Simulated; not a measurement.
# C₂H₇AlO₂: a spread of methods and bases, part 2 of 2

Gaussian basis; the settings change from run to run. The steps go on from the part before.

## Step 7: PBE-QIDH/aug-cc-pVDZ

in.yaml

```yaml
crystal:
  periodic: [false, false, false]
  atoms:
    - {symbol: C, position_ang: [-0.689758, -0.159859, 1.492698]}
    - {symbol: O, position_ang: [0.521673, 0.406843, 1.095440]}
    - {symbol: C, position_ang: [1.125788, -0.321859, 0.033901]}
    - {symbol: Al, position_ang: [0.227965, -0.009641, -1.710182]}
    - {symbol: O, position_ang: [-0.863943, 1.284361, -1.839440]}
    - {symbol: H, position_ang: [-1.106738, 0.460353, 2.287160]}
    - {symbol: H, position_ang: [-0.554302, -1.182823, 1.872688]}
    - {symbol: H, position_ang: [-1.415920, -0.201526, 0.662379]}
    - {symbol: H, position_ang: [1.210008, -1.388565, 0.298386]}
    - {symbol: H, position_ang: [2.159943, 0.038947, -0.035399]}
    - {symbol: H, position_ang: [0.499596, -0.844198, -3.026603]}
    - {symbol: H, position_ang: [-1.037311, 1.862769, -1.097126]}
basis:
  gaussian: {orbitals: aug-cc-pVDZ}
hamiltonian: {xc: {name: PBE-QIDH}}
```

Started as:

```sh
$ dft run in.yaml --threads 4 --pin off --events-out ev --progress --plain --max-ram 10444MiB
```

Standard output, shortened:

```text
Functional definition: PBE-QIDH
  name "PBE-QIDH"
  cite "Brémond, Sancho-García, Pérez-Jiménez & Adamo, J. Chem. Phys. 141, 031101 (2014) doi:10.1063/1.4890314"
  cite "Perdew, Burke & Ernzerhof, Phys. Rev. Lett. 77, 3865 (1996) doi:10.1103/PhysRevLett.77.3865"
[...]
1772 factors; integrals over basis functions are off by at most 8.1e-4 eV
[...]
mean field -12857.92284826 eV, -472.5199492604 hartree, gradient 8.0e-6 eV, S^2 0.000000; 0 other end points of the search recorded, 0 dependent functions left out
9 core orbitals not correlated: weight in the atoms' cores, before any rotation towards them, 1.000 or more for the frozen orbitals, at most 0.000 for the correlated occupied ones
reference -12857.92287006 eV, -472.5199500617 hartree; 15, 15 occupied and 158, 158 virtual orbitals, 1772 factors
second order -23.68509268 eV of doubles, -0.00000000 eV of singles
Total energy: -12865.81790096 eV, -472.8100870955 hartree
```

Wall time 3.5 s (4 threads of INTEL XEON PLATINUM 8581C at 2.10GHz, shared host); peak memory 0.58 GiB.

## Step 8: wB97M-V/aug-pcseg-2

Set apart from the defaults: coordinates scaled by 0.96.

in.yaml

```yaml
crystal:
  periodic: [false, false, false]
  atoms:
    - {symbol: C, position_ang: [-0.662168, -0.153464, 1.432990]}
    - {symbol: O, position_ang: [0.500806, 0.390569, 1.051622]}
    - {symbol: C, position_ang: [1.080756, -0.308985, 0.032545]}
    - {symbol: Al, position_ang: [0.218847, -0.009255, -1.641775]}
    - {symbol: O, position_ang: [-0.829385, 1.232986, -1.765863]}
    - {symbol: H, position_ang: [-1.062468, 0.441939, 2.195673]}
    - {symbol: H, position_ang: [-0.532130, -1.135510, 1.797780]}
    - {symbol: H, position_ang: [-1.359283, -0.193465, 0.635884]}
    - {symbol: H, position_ang: [1.161608, -1.333022, 0.286450]}
    - {symbol: H, position_ang: [2.073545, 0.037389, -0.033983]}
    - {symbol: H, position_ang: [0.479612, -0.810430, -2.905539]}
    - {symbol: H, position_ang: [-0.995818, 1.788258, -1.053241]}
basis:
  gaussian: {orbitals: aug-pcseg-2}
hamiltonian: {xc: {name: wB97M-V}}
output: {forces: true}
```

The command is unchanged.

Standard output:

```text
Functional definition: wB97M-V
  name "wB97M-V"
  cite "Mardirossian & Head-Gordon, J. Chem. Phys. 144, 214110 (2016) doi:10.1063/1.4952647"
  cite "Becke, J. Chem. Phys. 107, 8554 (1997) doi:10.1063/1.475007"
  cite "Vydrov & Van Voorhis, J. Chem. Phys. 133, 244103 (2010) doi:10.1063/1.3521275"
  # Of w^i u^j: cxij and so on, Table III.
  parameter omega = 0.3/bohr
  parameter cx = 0.15
  parameter cx01 = 1.007
  parameter cx10 = 0.259
  parameter css00 = 0.443
  parameter css04 = -1.437
  parameter css10 = -4.535
  parameter css20 = -3.390
  parameter css43 = 4.278
  parameter cos00 = 1.000
  parameter cos10 = 1.358
  parameter cos20 = 2.924
  parameter cos21 = -8.812
  parameter cos60 = -1.390
  parameter cos61 = 9.142
  parameter b = 6.0
  parameter c = 0.01
  gx(w, u) = 1 - cx + cx01*u + cx10*w
  gss(w, u) = css00 + css04*u^4 + css10*w + css20*w^2 + css43*w^4*u^3
  gos(w, u) = cos00 + cos10*w + (cos20 + cos21*u)*w^2 + (cos60 + cos61*u)*w^6
  exchange = spin_sum(e_x_unif_sr(omega)*gx(b97_w, b97_u_x)) + cx*exact_x_sr(omega) + exact_x_lr(omega)
  correlation = spin_sum(e_c_pw_mod_same_spin*gss(b97_w, b97_u_same))
      + integral(e_c_pw_mod_opposite_spin*gos(b97_w_opposite, b97_u_opposite)) + vv10(b, c)
1546 factors; their error is unknown
718 factors; integrals over basis functions are off by at most 2.3e-5 eV
mean field evaluation 1: about -12870.0938 eV, gradient 7.0e1 eV
mean field evaluation 2: about -12869.9446 eV, gradient 7.4e1 eV
mean field evaluation 4: about -12879.1678 eV, gradient 2.5e0 eV
mean field evaluation 8: about -12879.1853 eV, gradient 1.6e-1 eV
mean field evaluation 16: about -12879.1697 eV, gradient 5.1e-4 eV
mean field -12879.16969118 eV, -473.3007563361 hartree, gradient 4.2e-5 eV, S^2 0.000000; 0 other end points of the search recorded, 0 dependent functions left out
the calculation of the forces begins
reference -12879.16977505 eV, -473.3007594183 hartree; 24, 24 occupied and 371, 371 virtual orbitals, 1546 factors
Total energy: -12879.16977505 eV, -473.3007594183 hartree
Atom 0 at    -0.662168    -0.153464     1.432990 Å, force    -0.886342    -0.230201     0.460423 eV/Å
Atom 1 at     0.500806     0.390569     1.051622 Å, force     1.181370     2.253963     1.037755 eV/Å
Atom 2 at     1.080756    -0.308985     0.032545 Å, force     0.279339    -0.342094    -0.978360 eV/Å
Atom 3 at     0.218847    -0.009255    -1.641775 Å, force     0.821441    -1.260001    -0.486981 eV/Å
Atom 4 at    -0.829385     1.232986    -1.765863 Å, force    -0.981564     0.411906    -1.706309 eV/Å
Atom 5 at    -1.062468     0.441939     2.195673 Å, force    -0.739860     0.805896     1.173990 eV/Å
Atom 6 at    -0.532130    -1.135510     1.797780 Å, force     0.108618    -1.466886     0.555825 eV/Å
Atom 7 at    -1.359283    -0.193465     0.635884 Å, force    -1.087204    -0.111312    -1.112867 eV/Å
Atom 8 at     1.161608    -1.333022     0.286450 Å, force     0.191658    -1.509331     0.319497 eV/Å
Atom 9 at     2.073545     0.037389    -0.033983 Å, force     1.508916     0.400030    -0.220143 eV/Å
Atom 10 at     0.479612    -0.810430    -2.905539 Å, force     0.166722    -0.467804    -0.704492 eV/Å
Atom 11 at    -0.995818     1.788258    -1.053241 Å, force    -0.563094     1.515833     1.661662 eV/Å
Dipole moment:     0.007346    -0.132133     0.270020 e Å
```

Run time: 17 s. Hardware: 4 threads of INTEL XEON PLATINUM 8581C at 2.10GHz, shared host; peak memory 2.4 GiB.

Largest force 2.748 eV/Å, dipole 1.44 D.

## Step 9: revPBE0/6-31++G**

This run has a grid of angular degree 47.

in.yaml

```yaml
crystal:
  periodic: [false, false, false]
  atoms:
    - {symbol: C, position_ang: [-0.689758, -0.159859, 1.492698]}
    - {symbol: O, position_ang: [0.521673, 0.406843, 1.095440]}
    - {symbol: C, position_ang: [1.125788, -0.321859, 0.033901]}
    - {symbol: Al, position_ang: [0.227965, -0.009641, -1.710182]}
    - {symbol: O, position_ang: [-0.863943, 1.284361, -1.839440]}
    - {symbol: H, position_ang: [-1.106738, 0.460353, 2.287160]}
    - {symbol: H, position_ang: [-0.554302, -1.182823, 1.872688]}
    - {symbol: H, position_ang: [-1.415920, -0.201526, 0.662379]}
    - {symbol: H, position_ang: [1.210008, -1.388565, 0.298386]}
    - {symbol: H, position_ang: [2.159943, 0.038947, -0.035399]}
    - {symbol: H, position_ang: [0.499596, -0.844198, -3.026603]}
    - {symbol: H, position_ang: [-1.037311, 1.862769, -1.097126]}
basis:
  gaussian: {orbitals: "6-31++G**", final_grid: {core_spheres: 20, valence_spheres: 16, degree: 47}}
hamiltonian: {xc: {name: revPBE0}}
output: {forces: true}
```

The command is unchanged.

Standard output, shortened:

```text
Functional definition: revPBE0
  name "revPBE0"
  cite "Zhang & Yang, Phys. Rev. Lett. 80, 890 (1998) doi:10.1103/PhysRevLett.80.890"
  cite "Adamo & Barone, J. Chem. Phys. 110, 6158 (1999) doi:10.1063/1.478522"
  cite "Perdew, Burke & Ernzerhof, Phys. Rev. Lett. 77, 3865 (1996) doi:10.1103/PhysRevLett.77.3865"
[...]
1250 factors; integrals over basis functions are off by at most 1.1e-3 eV
[...]
mean field -12875.31530119 eV, -473.1591101164 hartree, gradient 1.1e-5 eV, S^2 0.000000; 0 other end points of the search recorded, 0 dependent functions left out
[...]
reference -12875.31538648 eV, -473.1591132509 hartree; 24, 24 occupied and 117, 117 virtual orbitals, 1250 factors
Total energy: -12875.31538648 eV, -473.1591132509 hartree
Atom 0 at    -0.689758    -0.159859     1.492698 Å, force    -0.226601    -0.103918     0.092419 eV/Å
[...]
Atom 2 at     1.125788    -0.321859     0.033901 Å, force     0.137876    -0.122690    -0.076274 eV/Å
Atom 3 at     0.227965    -0.009641    -1.710182 Å, force     0.341881    -0.460223    -0.143268 eV/Å
Atom 4 at    -0.863943     1.284361    -1.839440 Å, force    -0.405400     0.459516    -0.125664 eV/Å
Atom 5 at    -1.106738     0.460353     2.287160 Å, force    -0.021607     0.052212     0.063045 eV/Å
Atom 6 at    -0.554302    -1.182823     1.872688 Å, force     0.000007    -0.074596     0.046327 eV/Å
Atom 7 at    -1.415920    -0.201526     0.662379 Å, force    -0.060696    -0.006647    -0.034883 eV/Å
Atom 8 at     1.210008    -1.388565     0.298386 Å, force     0.023980    -0.084746     0.028673 eV/Å
Atom 9 at     2.159943     0.038947    -0.035399 Å, force     0.076882     0.040642     0.016419 eV/Å
Atom 10 at     0.499596    -0.844198    -3.026603 Å, force     0.018010    -0.047075    -0.064106 eV/Å
Atom 11 at    -1.037311     1.862769    -1.097126 Å, force    -0.043598     0.102254     0.071342 eV/Å
Dipole moment:     0.016953    -0.197686     0.267154 e Å
```

Run time: 2.2 s. Hardware: 4 threads of INTEL XEON PLATINUM 8581C at 2.10GHz, shared host.

Largest force 0.626 eV/Å, dipole 1.60 D.

## Step 10: PBE0/def2-mTZVP

Set apart from the defaults: charge -1, multiplicity 2, coordinates scaled by 1.25, the search for lower states set to full.

in.yaml

```yaml
crystal:
  periodic: [false, false, false]
  atoms:
    - {symbol: C, position_ang: [-0.862197, -0.199823, 1.865873]}
    - {symbol: O, position_ang: [0.652091, 0.508554, 1.369300]}
    - {symbol: C, position_ang: [1.407234, -0.402324, 0.042376]}
    - {symbol: Al, position_ang: [0.284957, -0.012051, -2.137727]}
    - {symbol: O, position_ang: [-1.079929, 1.605451, -2.299300]}
    - {symbol: H, position_ang: [-1.383422, 0.575441, 2.858950]}
    - {symbol: H, position_ang: [-0.692877, -1.478529, 2.340860]}
    - {symbol: H, position_ang: [-1.769900, -0.251908, 0.827974]}
    - {symbol: H, position_ang: [1.512510, -1.735706, 0.372982]}
    - {symbol: H, position_ang: [2.699929, 0.048683, -0.044248]}
    - {symbol: H, position_ang: [0.624495, -1.055248, -3.783254]}
    - {symbol: H, position_ang: [-1.296638, 2.328461, -1.371408]}
basis:
  gaussian: {orbitals: def2-mTZVP}
total_charge: -1
magnetization: {spin_polarized: true, initial_magnetization: 1}
hamiltonian: {xc: {name: PBE0}}
scf: {lower_state_search: full}
```

Launched as before.

Standard output, shortened:

```text
Functional definition: PBE0
  name "PBE0"
  cite "Adamo & Barone, J. Chem. Phys. 110, 6158 (1999) doi:10.1063/1.478522"
  cite "Perdew, Burke & Ernzerhof, Phys. Rev. Lett. 77, 3865 (1996) doi:10.1103/PhysRevLett.77.3865"
  parent pbe
[...]
1231 factors; their error is unknown
[...]
mean field -12862.09168340 eV, -472.6731511262 hartree, gradient 7.6e-6 eV, S^2 0.761503; 8 other end points of the search recorded, 0 dependent functions left out
reference -12862.09172516 eV, -472.6731526607 hartree; 25, 24 occupied and 104, 105 virtual orbitals, 1231 factors
Total energy: -12862.09172516 eV, -472.6731526607 hartree
```

Wall time 8 s (4 threads of INTEL XEON PLATINUM 8581C at 2.10GHz, shared host); peak memory 0.54 GiB.

⟨S²⟩ 0.762.

## Step 11: All runs side by side

```
               level  charge  multiplicity  geometry  functions  energy (eV)   time
     r2SCAN50/6-31G*       0             1    shaken         93   -12872.798  4.7 s
        wB97/cc-pVDZ       1             2   relaxed        109   -12869.462  3.5 s
     RPBE/cc-pVTZ-DK       0             1   relaxed        252   -12897.260  1.4 s
     wPBEh/6-31++G**       0             1   relaxed        141   -12870.518  4.2 s
     B97/def2-mTZVPP       0             1   relaxed        143   -12879.150   10 s
PBE-QIDH/aug-cc-pVDZ       0             1   relaxed        182   -12865.818  3.5 s
 wB97M-V/aug-pcseg-2       0             1    scaled        395   -12879.170   17 s
   revPBE0/6-31++G**       0             1   relaxed        141   -12875.315  2.2 s
     PBE0/def2-mTZVP      -1             2    scaled        129   -12862.092    8 s
```

## Step 12: Outcome

This closing draws on all 2 parts.

| quantity | value |
| --- | --- |
| runs | 9 |
| quickest | RPBE/cc-pVTZ-DK, 1.4 s |
| slowest | wB97M-V/aug-pcseg-2, 17 s |
| spread of total energies, same state and geometry | 31.4 eV |
| dipole, same state and geometry | 1.37 to 1.60 D |

What this shows: wB97M-V/aug-pcseg-2 took 11 times as long as RPBE/cc-pVTZ-DK. The jobs differ in tasks and options as well as level. Total energies at one charge and spin differ by 31 eV between levels, so only differences within one level mean anything. Some of these runs are scalar-relativistic and others not, which shifts the totals of all-electron atoms past neon by eV; core potentials, where a basis has them, take the core out of the total altogether. At the PBE0-D4/def2-TZVP geometry and in the same state, runs without warnings or point charges leave forces up to 0.94 eV/Å (RPBE/cc-pVTZ-DK), against 4.3 eV/Å where the atoms were moved. At that geometry and state the dipole changes by 17 % between the lowest and highest value.

Hardware used for the timed runs behind this: 4 threads of Intel Xeon Platinum 8581C. The machines were shared, and the program was a development build.
